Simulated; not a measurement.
Predict the output of the script below (unnamed code's Python interface).

The script, `la3tlc.py`:
```python
"""Heat of formation of La3TlC at zero temperature, after relaxing cells and atoms."""

from collections import Counter
import warnings

import dft
import numpy as np


def run_phase(name, crystal):
    calc = (
        crystal.calculation()
        .basis(16 * dft.Ha)
        .functional("pbesol")
        .kpoints(spacing=0.27)
        .occupations("gaussian", width=0.05)
        .stress()
    )
    calc = calc.relax(force_tolerance=0.02, cell=True)
    return calc.run(threads=1)


def counts(outcome):
    return Counter(site.symbol for site in outcome.lattice.sites)

def formation_energy(outcome, mu):
    n = counts(outcome)
    return (outcome.report["energy_sigma0_ev"] - sum(k * mu[element] for element, k in n.items())) / sum(n.values())


def volume_per_atom(outcome):
    return abs(np.linalg.det(outcome.lattice.cell_ang)) / len(outcome.lattice.sites)

warnings.simplefilter("ignore")

phases = {}
la3tlc = (
    dft.Lattice.cubic(5.240773)
    .space_group(221)
    .atom("La", [0.5, 0.0, 0.5])
    .atom("Tl", [0.0, 0.0, 0.0])
    .atom("C", [0.5, 0.5, 0.5])
)
phases["La3TlC"] = la3tlc
la = (
    dft.Lattice.from_parameters(3.77, 3.77, 12.159, alpha=90, beta=90, gamma=120)
    .space_group(194)
    .atom("La", [0.0, 0.0, 0.0])
    .atom("La", [1 / 3, 2 / 3, 0.75])
)
phases["La"] = la
tl = (
    dft.Lattice.from_parameters(3.456, 3.456, 5.525, alpha=90.0, beta=90.0, gamma=120.0)
    .atom("Tl", [1 / 3, 2 / 3, 0.25])
    .atom("Tl", [2 / 3, 1 / 3, 0.75])
)
phases["Tl"] = tl
c = (
    dft.Lattice.from_parameters(2.456057, 2.456057, 10.041034, alpha=90, beta=90, gamma=120)
    .space_group(166)
    .atom("C", [0.0, 0.0, 0.836])
    .primitive()
)
phases["C"] = c

done = {name: run_phase(name, crystal) for name, crystal in phases.items()}

# energy of one atom in its reference phase
references = {"La": "La", "Tl": "Tl", "C": "C"}
mu = {element: done[name].report["energy_sigma0_ev"] / len(done[name].lattice.sites) for element, name in references.items()}

target = done["La3TlC"]
heat = formation_energy(target, mu)
n = counts(target)
print("cell content:", dict(n), " volume", round(volume_per_atom(target), 3), "A^3/atom")
print("formation energy", round(heat, 4), "eV/atom,", round(heat * sum(n.values()), 4), "eV per cell")
print("bound against the elements" if heat < 0 else "unbound against the elements")
```

Output of `python la3tlc.py`:
```text
cell content: {<Element.LA: 'La'>: 3, <Element.TL: 'Tl'>: 1, <Element.C: 'C'>: 1}  volume 27.467 A^3/atom
formation energy -0.2922 eV/atom, -1.4611 eV per cell
bound against the elements
```

Notes:
- Spin-orbit coupling, which matters for elements this heavy, is left out.
- The cells come from databases of deposited and of computed structures, and not all need be stable phases.
- The compound is the structure given, not necessarily its lowest; energies are at zero temperature, with no correction for gases. A semilocal functional's error on such energies is often 0.05 to 0.1 eV an atom, and 0.1 to 0.3 eV against gases such as O2 or F2.
- Wall time of the script: 72 s on 1 thread of Arm Neoverse V1 (shared host), peak memory 0.51 GiB.
